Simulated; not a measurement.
**CuO+ (triplet): PBE, BLYP, r2SCAN, B97M-V, PBE0, B3LYP, wB97M-V, B2PLYP over vertical gaps between states, def2-QZVPP**

Aim: run CuO+ (triplet) with these functionals over vertical gaps between states, and hold them against the top wave-function level at the same points.

Program: an electronic-structure code, Gaussian basis. Level of theory: def2-QZVPP, all electrons in the functionals, frozen cores in the correlation of double hybrids and RPA. These are calculated values, not measurements.

To be run: PBE, BLYP, r2SCAN, B97M-V, PBE0, B3LYP, wB97M-V, B2PLYP, at charge 1, triplet; charge 1, singlet; charge 1, quintet.

2 further runs of the same task are left out: 2 set aside as unsound or not needed.

## Step 1: What is computed

The geometry is a PBE0/def2-TZVP stationary point (not a proven minimum).

2 atoms, charge 1, spin multiplicity 3.

Atoms are counted from 1 here; the program's logs count them from 0.

Bond lengths: Cu1–O2 1.812 Å.

No dispersion term is added; B97M-V, wB97M-V hold VV10 nonlocal correlation. B3LYP takes the VWN-RPA correlation.

The geometry shown and the zero of energy belong to the point charge 1, triplet. The yardstick, UCCSD(T), and other wave-function levels (R restricted, U unrestricted, valence and pair active spaces) come from earlier runs.

## Step 2: PBE, charge 1, triplet

The input, in.yaml:

```yaml
crystal:
  periodic: [false, false, false]
  atoms:
    - {symbol: Cu, position_ang: [0.000000, 0.000000, 0.000000]}
    - {symbol: O, position_ang: [0.000000, 0.000000, 1.811600]}
basis:
  gaussian: {orbitals: "def2-QZVPP.json"}
total_charge: 1
magnetization: {spin_polarized: true, initial_magnetization: 2}
hamiltonian: {xc: {name: PBE}}
output: {orbitals: {seedname: orbitals}}
```

Started as:

```sh
dft run in.yaml --threads 2 --pin off --events-out ev --progress --plain --max-ram 24576MiB --backend cuda --devices 0, --max-vram 18GiB
```

Log:

```text
Functional definition: PBE
  name "PBE"
  cite "Perdew, Burke & Ernzerhof, Phys. Rev. Lett. 77, 3865 (1996) doi:10.1103/PhysRevLett.77.3865"
  parent pbe
  parameter kappa = 0.804
  parameter beta = 0.06672455060314922
  exchange = pbe_x(kappa = kappa, mu = beta*pi^2/3)
  correlation = pbe_c(beta = beta)
734 factors; their error is unknown
mean field evaluation 1: about -46644.9592 eV, gradient 1.2e2 eV
mean field evaluation 2: about -45789.7545 eV, gradient 4.0e2 eV
mean field evaluation 4: about -46636.7175 eV, gradient 9.4e1 eV
mean field evaluation 8: about -46669.7043 eV, gradient 9.9e-2 eV
mean field evaluation 16: about -46659.4476 eV, gradient 5.1e1 eV
mean field evaluation 32: about -46668.5680 eV, gradient 6.6e0 eV
mean field evaluation 64: about -46666.9568 eV, gradient 2.6e1 eV
mean field -46669.70435855 eV, -1715.0800013148 hartree, gradient 2.3e-5 eV, S^2 2.010720; 4 other end points of the search recorded, 0 dependent functions left out
reference -46669.70439248 eV, -1715.0800025618 hartree; 19, 17 occupied and 138, 140 virtual orbitals, 734 factors
Total energy: -46669.70439248 eV, -1715.0800025618 hartree
```

It took 11 s on 1 × H100 (card shared with other runs) with 2 threads of AMD EPYC 7R13, shared host; peak host memory 0.8 GiB.

From the report: ⟨S²⟩ of the determinant 2.011 (pure triplet: 2.00).

## Step 3: PBE, charge 1, singlet

in.yaml, as its differences from that of step 2:

```diff
@@ -8,3 +8,3 @@
 total_charge: 1
-magnetization: {spin_polarized: true, initial_magnetization: 2}
+magnetization: {spin_polarized: true, initial_magnetization: 0}
 hamiltonian: {xc: {name: PBE}}
```

Same command.

Log, shortened:

```text
Functional definition: PBE
  name "PBE"
  cite "Perdew, Burke & Ernzerhof, Phys. Rev. Lett. 77, 3865 (1996) doi:10.1103/PhysRevLett.77.3865"
  parent pbe
[...]
734 factors; their error is unknown
[...]
mean field -46669.22590436 eV, -1715.0624184479 hartree, gradient 7.1e-6 eV, S^2 1.003085; 16 other end points of the search recorded, 0 dependent functions left out
reference -46669.22593855 eV, -1715.0624197042 hartree; 18, 18 occupied and 139, 139 virtual orbitals, 734 factors
Total energy: -46669.22593855 eV, -1715.0624197042 hartree
```

Run time: 22 s. Hardware: 1 × H100 (card shared with other runs) with 2 threads of AMD EPYC 7R13, shared host; peak host memory 0.81 GiB.

From the report: ⟨S²⟩ of the determinant 1.003 (pure singlet: 0.00). The determinant is far from a pure spin state, so its energy mixes those of several spin states (harmless only where they are near-degenerate, as at dissociation).

From charge 1, triplet: +0.478 eV.

## Step 4: PBE, charge 1, quintet

in.yaml, as its differences from that of step 3:

```diff
@@ -8,3 +8,3 @@
 total_charge: 1
-magnetization: {spin_polarized: true, initial_magnetization: 0}
+magnetization: {spin_polarized: true, initial_magnetization: 4}
 hamiltonian: {xc: {name: PBE}}
```

Same command.

Log, shortened:

```text
Functional definition: PBE
  name "PBE"
  cite "Perdew, Burke & Ernzerhof, Phys. Rev. Lett. 77, 3865 (1996) doi:10.1103/PhysRevLett.77.3865"
  parent pbe
[...]
734 factors; their error is unknown
[...]
mean field -46665.99860629 eV, -1714.9438174313 hartree, gradient 2.9e-5 eV, S^2 6.005933; 12 other end points of the search recorded, 0 dependent functions left out
reference -46665.99865354 eV, -1714.9438191675 hartree; 20, 16 occupied and 137, 141 virtual orbitals, 734 factors
Total energy: -46665.99865354 eV, -1714.9438191675 hartree
```

It took 20 s on 1 × H100 (card shared with other runs) with 2 threads of AMD EPYC 7R13, shared host; peak host memory 0.8 GiB.

From the report: ⟨S²⟩ of the determinant 6.006 (pure quintet: 6.00).

From charge 1, triplet: +3.706 eV.

## Step 5: BLYP, charge 1, triplet

in.yaml, as its differences from that of step 4:

```diff
@@ -8,4 +8,3 @@
 total_charge: 1
-magnetization: {spin_polarized: true, initial_magnetization: 4}
-hamiltonian: {xc: {name: PBE}}
-output: {orbitals: {seedname: orbitals}}
+magnetization: {spin_polarized: true, initial_magnetization: 2}
+hamiltonian: {xc: {name: BLYP}}
```

Same command.

Log, shortened:

```text
Functional definition: BLYP
  name "BLYP"
  cite "Becke, Phys. Rev. A 38, 3098 (1988) doi:10.1103/PhysRevA.38.3098"
  cite "Lee, Yang & Parr, Phys. Rev. B 37, 785 (1988) doi:10.1103/PhysRevB.37.785"
[...]
734 factors; their error is unknown
[...]
mean field -46681.09337214 eV, -1715.4985398446 hartree, gradient 2.5e-5 eV, S^2 2.011104; 4 other end points of the search recorded, 0 dependent functions left out
reference -46681.09361247 eV, -1715.4985486764 hartree; 19, 17 occupied and 138, 140 virtual orbitals, 734 factors
Total energy: -46681.09361247 eV, -1715.4985486764 hartree
```

Wall time 11 s (1 × H100 (card shared with other runs) with 2 threads of AMD EPYC 7R13, shared host); peak host memory 0.8 GiB.

From the report: ⟨S²⟩ of the determinant 2.011 (pure triplet: 2.00).

## Step 6: BLYP, charge 1, singlet

in.yaml, as its differences from that of step 5:

```diff
@@ -8,3 +8,3 @@
 total_charge: 1
-magnetization: {spin_polarized: true, initial_magnetization: 2}
+magnetization: {spin_polarized: true, initial_magnetization: 0}
 hamiltonian: {xc: {name: BLYP}}
```

Launched as before.

Log, shortened:

```text
Functional definition: BLYP
  name "BLYP"
  cite "Becke, Phys. Rev. A 38, 3098 (1988) doi:10.1103/PhysRevA.38.3098"
  cite "Lee, Yang & Parr, Phys. Rev. B 37, 785 (1988) doi:10.1103/PhysRevB.37.785"
[...]
734 factors; their error is unknown
[...]
mean field -46680.63515781 eV, -1715.4817007785 hartree, gradient 1.9e-5 eV, S^2 1.003018; 20 other end points of the search recorded, 0 dependent functions left out
reference -46680.63539972 eV, -1715.4817096688 hartree; 18, 18 occupied and 139, 139 virtual orbitals, 734 factors
Total energy: -46680.63539972 eV, -1715.4817096688 hartree
```

Run time: 15 s. Hardware: 1 × H100 (card shared with other runs) with 2 threads of AMD EPYC 7R13, shared host; peak host memory 0.81 GiB.

From the report: ⟨S²⟩ of the determinant 1.003 (pure singlet: 0.00). The determinant is far from a pure spin state, so its energy mixes those of several spin states (harmless only where they are near-degenerate, as at dissociation).

From charge 1, triplet: +0.458 eV.

## Step 7: BLYP, charge 1, quintet

in.yaml, as its differences from that of step 6:

```diff
@@ -8,3 +8,3 @@
 total_charge: 1
-magnetization: {spin_polarized: true, initial_magnetization: 0}
+magnetization: {spin_polarized: true, initial_magnetization: 4}
 hamiltonian: {xc: {name: BLYP}}
```

The command is unchanged.

Log, shortened:

```text
Functional definition: BLYP
  name "BLYP"
  cite "Becke, Phys. Rev. A 38, 3098 (1988) doi:10.1103/PhysRevA.38.3098"
  cite "Lee, Yang & Parr, Phys. Rev. B 37, 785 (1988) doi:10.1103/PhysRevB.37.785"
[...]
734 factors; their error is unknown
[...]
mean field -46677.39908354 eV, -1715.3627772426 hartree, gradient 2.7e-5 eV, S^2 6.006189; 8 other end points of the search recorded, 0 dependent functions left out
reference -46677.39934003 eV, -1715.3627866685 hartree; 20, 16 occupied and 137, 141 virtual orbitals, 734 factors
Total energy: -46677.39934003 eV, -1715.3627866685 hartree
```

Wall time 8 s (1 × H100 (card shared with other runs) with 2 threads of AMD EPYC 7R13, shared host); peak host memory 0.8 GiB.

From the report: ⟨S²⟩ of the determinant 6.006 (pure quintet: 6.00).

From charge 1, triplet: +3.694 eV.

## Step 8: r2SCAN, charge 1, triplet

in.yaml, as its differences from that of step 7:

```diff
@@ -8,3 +8,3 @@
 total_charge: 1
-magnetization: {spin_polarized: true, initial_magnetization: 4}
-hamiltonian: {xc: {name: BLYP}}
+magnetization: {spin_polarized: true, initial_magnetization: 2}
+hamiltonian: {xc: {name: r2SCAN}}
```

Launched as before.

Log, shortened:

```text
Functional definition: r2SCAN
  name "r2SCAN"
  cite "Furness, Kaplan, Ning, Perdew & Sun, J. Phys. Chem. Lett. 11, 8208 (2020) doi:10.1021/acs.jpclett.0c02405"
  cite "Furness, Kaplan, Ning, Perdew & Sun, J. Phys. Chem. Lett. 11, 9248 (2020) doi:10.1021/acs.jpclett.0c03077"
  parent r2scan
[...]
734 factors; their error is unknown
[...]
mean field -46677.00943540 eV, -1715.3484579376 hartree, gradient 1.6e-5 eV, S^2 2.018796; 6 other end points of the search recorded, 0 dependent functions left out
reference -46677.00944703 eV, -1715.3484583651 hartree; 19, 17 occupied and 138, 140 virtual orbitals, 734 factors
Total energy: -46677.00944703 eV, -1715.3484583651 hartree
```

Run time: 13 s. Hardware: 1 × H100 (card shared with other runs) with 2 threads of AMD EPYC 7R13, shared host; peak host memory 0.81 GiB.

From the report: ⟨S²⟩ of the determinant 2.019 (pure triplet: 2.00).

## Step 9: r2SCAN, charge 1, singlet

in.yaml, as its differences from that of step 8:

```diff
@@ -8,3 +8,3 @@
 total_charge: 1
-magnetization: {spin_polarized: true, initial_magnetization: 2}
+magnetization: {spin_polarized: true, initial_magnetization: 0}
 hamiltonian: {xc: {name: r2SCAN}}
```

Launched as before.

Log, shortened:

```text
Functional definition: r2SCAN
  name "r2SCAN"
  cite "Furness, Kaplan, Ning, Perdew & Sun, J. Phys. Chem. Lett. 11, 8208 (2020) doi:10.1021/acs.jpclett.0c02405"
  cite "Furness, Kaplan, Ning, Perdew & Sun, J. Phys. Chem. Lett. 11, 9248 (2020) doi:10.1021/acs.jpclett.0c03077"
  parent r2scan
[...]
734 factors; their error is unknown
[...]
mean field -46676.50865678 eV, -1715.3300546626 hartree, gradient 1.1e-5 eV, S^2 1.007175; 17 other end points of the search recorded, 0 dependent functions left out
reference -46676.50866836 eV, -1715.3300550881 hartree; 18, 18 occupied and 139, 139 virtual orbitals, 734 factors
Total energy: -46676.50866836 eV, -1715.3300550881 hartree
```

Run time: 30 s. Hardware: 1 × H100 (card shared with other runs) with 2 threads of AMD EPYC 7R13, shared host; peak host memory 0.84 GiB.

From the report: ⟨S²⟩ of the determinant 1.007 (pure singlet: 0.00). The determinant is far from a pure spin state, so its energy mixes those of several spin states (harmless only where they are near-degenerate, as at dissociation).

From charge 1, triplet: +0.501 eV.

## Step 10: r2SCAN, charge 1, quintet

in.yaml, as its differences from that of step 9:

```diff
@@ -8,3 +8,3 @@
 total_charge: 1
-magnetization: {spin_polarized: true, initial_magnetization: 0}
+magnetization: {spin_polarized: true, initial_magnetization: 4}
 hamiltonian: {xc: {name: r2SCAN}}
```

Same command.

Log, shortened:

```text
Functional definition: r2SCAN
  name "r2SCAN"
  cite "Furness, Kaplan, Ning, Perdew & Sun, J. Phys. Chem. Lett. 11, 8208 (2020) doi:10.1021/acs.jpclett.0c02405"
  cite "Furness, Kaplan, Ning, Perdew & Sun, J. Phys. Chem. Lett. 11, 9248 (2020) doi:10.1021/acs.jpclett.0c03077"
  parent r2scan
[...]
734 factors; their error is unknown
[...]
mean field -46673.52487783 eV, -1715.2204028088 hartree, gradient 2.1e-5 eV, S^2 6.011083; 6 other end points of the search recorded, 0 dependent functions left out
reference -46673.52489493 eV, -1715.2204034373 hartree; 20, 16 occupied and 137, 141 virtual orbitals, 734 factors
Total energy: -46673.52489493 eV, -1715.2204034373 hartree
```

It took 11 s on 1 × H100 (card shared with other runs) with 2 threads of AMD EPYC 7R13, shared host; peak host memory 0.82 GiB.

From the report: ⟨S²⟩ of the determinant 6.011 (pure quintet: 6.00).

From charge 1, triplet: +3.485 eV.

## Step 11: B97M-V, charge 1, triplet

in.yaml, as its differences from that of step 10:

```diff
@@ -8,3 +8,3 @@
 total_charge: 1
-magnetization: {spin_polarized: true, initial_magnetization: 4}
-hamiltonian: {xc: {name: r2SCAN}}
+magnetization: {spin_polarized: true, initial_magnetization: 2}
+hamiltonian: {xc: {name: B97M-V}}
```

Launched as before.

Log, shortened:

```text
Functional definition: B97M-V
  name "B97M-V"
  cite "Mardirossian & Head-Gordon, J. Chem. Phys. 142, 074111 (2015) doi:10.1063/1.4907719"
  cite "Becke, J. Chem. Phys. 107, 8554 (1997) doi:10.1063/1.475007"
  cite "Vydrov & Van Voorhis, J. Chem. Phys. 133, 244103 (2010) doi:10.1063/1.3521275"
  # Of w^i u^j: cxij and so on, Table III.
[...]
  gx(w, u) = cx00 + cx01*u + cx02*u^2 + (cx10 + cx11*u)*w
  gss(w, u) = css00 + css02*u^2 + css10*w + (css32*w^3 + css42*w^4)*u^2
  gos(w, u) = cos00 + cos01*u + cos03*u^3 + cos10*w + cos32*w^3*u^2
[...]
      + integral(e_c_pw_mod_opposite_spin*gos(b97_w_opposite, b97_u_opposite)) + vv10(b, c)
734 factors; their error is unknown
[...]
mean field -46668.32951503 eV, -1715.0294767474 hartree, gradient 9.3e-6 eV, S^2 2.016360; 6 other end points of the search recorded, 0 dependent functions left out
reference -46668.32956225 eV, -1715.0294784827 hartree; 19, 17 occupied and 138, 140 virtual orbitals, 734 factors
Total energy: -46668.32956225 eV, -1715.0294784827 hartree
```

Wall time 7.5 s (1 × H100 (card shared with other runs) with 2 threads of AMD EPYC 7R13, shared host); peak host memory 0.86 GiB.

From the report: ⟨S²⟩ of the determinant 2.016 (pure triplet: 2.00).

## Step 12: B97M-V, charge 1, singlet

in.yaml, as its differences from that of step 11:

```diff
@@ -8,3 +8,3 @@
 total_charge: 1
-magnetization: {spin_polarized: true, initial_magnetization: 2}
+magnetization: {spin_polarized: true, initial_magnetization: 0}
 hamiltonian: {xc: {name: B97M-V}}
```

Launched as before.

Log, shortened:

```text
Functional definition: B97M-V
  name "B97M-V"
  cite "Mardirossian & Head-Gordon, J. Chem. Phys. 142, 074111 (2015) doi:10.1063/1.4907719"
  cite "Becke, J. Chem. Phys. 107, 8554 (1997) doi:10.1063/1.475007"
  cite "Vydrov & Van Voorhis, J. Chem. Phys. 133, 244103 (2010) doi:10.1063/1.3521275"
  # Of w^i u^j: cxij and so on, Table III.
[...]
  gx(w, u) = cx00 + cx01*u + cx02*u^2 + (cx10 + cx11*u)*w
  gss(w, u) = css00 + css02*u^2 + css10*w + (css32*w^3 + css42*w^4)*u^2
  gos(w, u) = cos00 + cos01*u + cos03*u^3 + cos10*w + cos32*w^3*u^2
[...]
      + integral(e_c_pw_mod_opposite_spin*gos(b97_w_opposite, b97_u_opposite)) + vv10(b, c)
734 factors; their error is unknown
[...]
mean field -46667.73397606 eV, -1715.0075910938 hartree, gradient 1.2e-5 eV, S^2 1.006168; 14 other end points of the search recorded, 0 dependent functions left out
reference -46667.73402338 eV, -1715.0075928330 hartree; 18, 18 occupied and 139, 139 virtual orbitals, 734 factors
Total energy: -46667.73402338 eV, -1715.0075928330 hartree
```

Run time: 46 s. Hardware: 1 × H100 (card shared with other runs) with 2 threads of AMD EPYC 7R13, shared host; peak host memory 0.89 GiB.

From the report: ⟨S²⟩ of the determinant 1.006 (pure singlet: 0.00). The determinant is far from a pure spin state, so its energy mixes those of several spin states (harmless only where they are near-degenerate, as at dissociation).

From charge 1, triplet: +0.596 eV.

## Step 13: B97M-V, charge 1, quintet

in.yaml, as its differences from that of step 12:

```diff
@@ -8,3 +8,3 @@
 total_charge: 1
-magnetization: {spin_polarized: true, initial_magnetization: 0}
+magnetization: {spin_polarized: true, initial_magnetization: 4}
 hamiltonian: {xc: {name: B97M-V}}
```

The command is unchanged.

Log, shortened:

```text
Functional definition: B97M-V
  name "B97M-V"
  cite "Mardirossian & Head-Gordon, J. Chem. Phys. 142, 074111 (2015) doi:10.1063/1.4907719"
  cite "Becke, J. Chem. Phys. 107, 8554 (1997) doi:10.1063/1.475007"
  cite "Vydrov & Van Voorhis, J. Chem. Phys. 133, 244103 (2010) doi:10.1063/1.3521275"
  # Of w^i u^j: cxij and so on, Table III.
[...]
  gx(w, u) = cx00 + cx01*u + cx02*u^2 + (cx10 + cx11*u)*w
  gss(w, u) = css00 + css02*u^2 + css10*w + (css32*w^3 + css42*w^4)*u^2
  gos(w, u) = cos00 + cos01*u + cos03*u^3 + cos10*w + cos32*w^3*u^2
[...]
      + integral(e_c_pw_mod_opposite_spin*gos(b97_w_opposite, b97_u_opposite)) + vv10(b, c)
734 factors; their error is unknown
[...]
mean field -46664.78813122 eV, -1714.8993332929 hartree, gradient 3.1e-5 eV, S^2 6.008766; 2 other end points of the search recorded, 0 dependent functions left out
reference -46664.78819940 eV, -1714.8993357986 hartree; 20, 16 occupied and 137, 141 virtual orbitals, 734 factors
Total energy: -46664.78819940 eV, -1714.8993357986 hartree
```

Run time: 9 s. Hardware: 1 × H100 (card shared with other runs) with 2 threads of AMD EPYC 7R13, shared host; peak host memory 0.85 GiB.

From the report: ⟨S²⟩ of the determinant 6.009 (pure quintet: 6.00).

From charge 1, triplet: +3.541 eV.

## Step 14: PBE0, charge 1, triplet

in.yaml, as its differences from that of step 13:

```diff
@@ -8,3 +8,4 @@
 total_charge: 1
-magnetization: {spin_polarized: true, initial_magnetization: 4}
-hamiltonian: {xc: {name: B97M-V}}
+magnetization: {spin_polarized: true, initial_magnetization: 2}
+hamiltonian: {xc: {name: PBE0}}
+output: {orbitals: {seedname: orbitals}}
```

Same command.

Log:

```text
Functional definition: PBE0
  name "PBE0"
  cite "Adamo & Barone, J. Chem. Phys. 110, 6158 (1999) doi:10.1063/1.478522"
  cite "Perdew, Burke & Ernzerhof, Phys. Rev. Lett. 77, 3865 (1996) doi:10.1103/PhysRevLett.77.3865"
  parent pbe
  parameter a = 0.25
  parameter kappa = 0.804
  parameter beta = 0.06672455060314922
  exchange = (1 - a)*pbe_x(kappa = kappa, mu = beta*pi^2/3) + a*exact_x
  correlation = pbe_c(beta = beta)
828 factors; their error is unknown
mean field evaluation 1: about -46648.3875 eV, gradient 1.2e2 eV
mean field evaluation 2: about -45803.3202 eV, gradient 4.0e2 eV
mean field evaluation 4: about -46652.6926 eV, gradient 7.2e1 eV
mean field evaluation 8: about -46669.2591 eV, gradient 4.1e-1 eV
mean field evaluation 16: about -46669.4473 eV, gradient 1.7e-4 eV
mean field evaluation 32: about -46669.2604 eV, gradient 6.6e0 eV
mean field -46669.44725286 eV, -1715.0705528552 hartree, gradient 5.8e-6 eV, S^2 2.014306; 2 other end points of the search recorded, 0 dependent functions left out
reference -46669.44727463 eV, -1715.0705536553 hartree; 19, 17 occupied and 138, 140 virtual orbitals, 828 factors
Total energy: -46669.44727463 eV, -1715.0705536553 hartree
```

It took 11 s on 1 × H100 (card shared with other runs) with 2 threads of AMD EPYC 7R13, shared host; peak host memory 0.8 GiB.

From the report: ⟨S²⟩ of the determinant 2.014 (pure triplet: 2.00).

## Step 15: PBE0, charge 1, singlet

in.yaml, as its differences from that of step 14:

```diff
@@ -8,3 +8,3 @@
 total_charge: 1
-magnetization: {spin_polarized: true, initial_magnetization: 2}
+magnetization: {spin_polarized: true, initial_magnetization: 0}
 hamiltonian: {xc: {name: PBE0}}
```

Same command.

Log, shortened:

```text
Functional definition: PBE0
  name "PBE0"
  cite "Adamo & Barone, J. Chem. Phys. 110, 6158 (1999) doi:10.1063/1.478522"
  cite "Perdew, Burke & Ernzerhof, Phys. Rev. Lett. 77, 3865 (1996) doi:10.1103/PhysRevLett.77.3865"
  parent pbe
[...]
828 factors; their error is unknown
[...]
mean field -46668.84321921 eV, -1715.0483550278 hartree, gradient 1.1e-5 eV, S^2 1.007223; 14 other end points of the search recorded, 0 dependent functions left out
reference -46668.84324073 eV, -1715.0483558188 hartree; 18, 18 occupied and 139, 139 virtual orbitals, 828 factors
Total energy: -46668.84324073 eV, -1715.0483558188 hartree
```

It took 19 s on 1 × H100 (card shared with other runs) with 2 threads of AMD EPYC 7R13, shared host; peak host memory 0.82 GiB.

From the report: ⟨S²⟩ of the determinant 1.007 (pure singlet: 0.00). The determinant is far from a pure spin state, so its energy mixes those of several spin states (harmless only where they are near-degenerate, as at dissociation).

From charge 1, triplet: +0.604 eV.

## Step 16: PBE0, charge 1, quintet

in.yaml, as its differences from that of step 15:

```diff
@@ -8,3 +8,3 @@
 total_charge: 1
-magnetization: {spin_polarized: true, initial_magnetization: 0}
+magnetization: {spin_polarized: true, initial_magnetization: 4}
 hamiltonian: {xc: {name: PBE0}}
```

Same command.

Log:

```text
Functional definition: PBE0
  name "PBE0"
  cite "Adamo & Barone, J. Chem. Phys. 110, 6158 (1999) doi:10.1063/1.478522"
  cite "Perdew, Burke & Ernzerhof, Phys. Rev. Lett. 77, 3865 (1996) doi:10.1103/PhysRevLett.77.3865"
  parent pbe
  parameter a = 0.25
  parameter kappa = 0.804
  parameter beta = 0.06672455060314922
  exchange = (1 - a)*pbe_x(kappa = kappa, mu = beta*pi^2/3) + a*exact_x
  correlation = pbe_c(beta = beta)
828 factors; their error is unknown
mean field evaluation 1: about -46640.1384 eV, gradient 1.2e2 eV
mean field evaluation 2: about -45728.5107 eV, gradient 4.1e2 eV
mean field evaluation 4: about -46566.2629 eV, gradient 1.7e2 eV
mean field evaluation 8: about -46665.1941 eV, gradient 1.3e1 eV
mean field evaluation 16: about -46665.9313 eV, gradient 1.2e-2 eV
mean field evaluation 32: about -46665.3956 eV, gradient 7.2e0 eV
mean field -46665.93128196 eV, -1714.9413433077 hartree, gradient 2.8e-5 eV, S^2 6.007134; 2 other end points of the search recorded, 0 dependent functions left out
reference -46665.93131665 eV, -1714.9413445827 hartree; 20, 16 occupied and 137, 141 virtual orbitals, 828 factors
Total energy: -46665.93131665 eV, -1714.9413445827 hartree
```

Run time: 7.5 s. Hardware: 1 × H100 (card shared with other runs) with 2 threads of AMD EPYC 7R13, shared host; peak host memory 0.82 GiB.

From the report: ⟨S²⟩ of the determinant 6.007 (pure quintet: 6.00).

From charge 1, triplet: +3.516 eV.

(Part 1 of 2 ends here.)
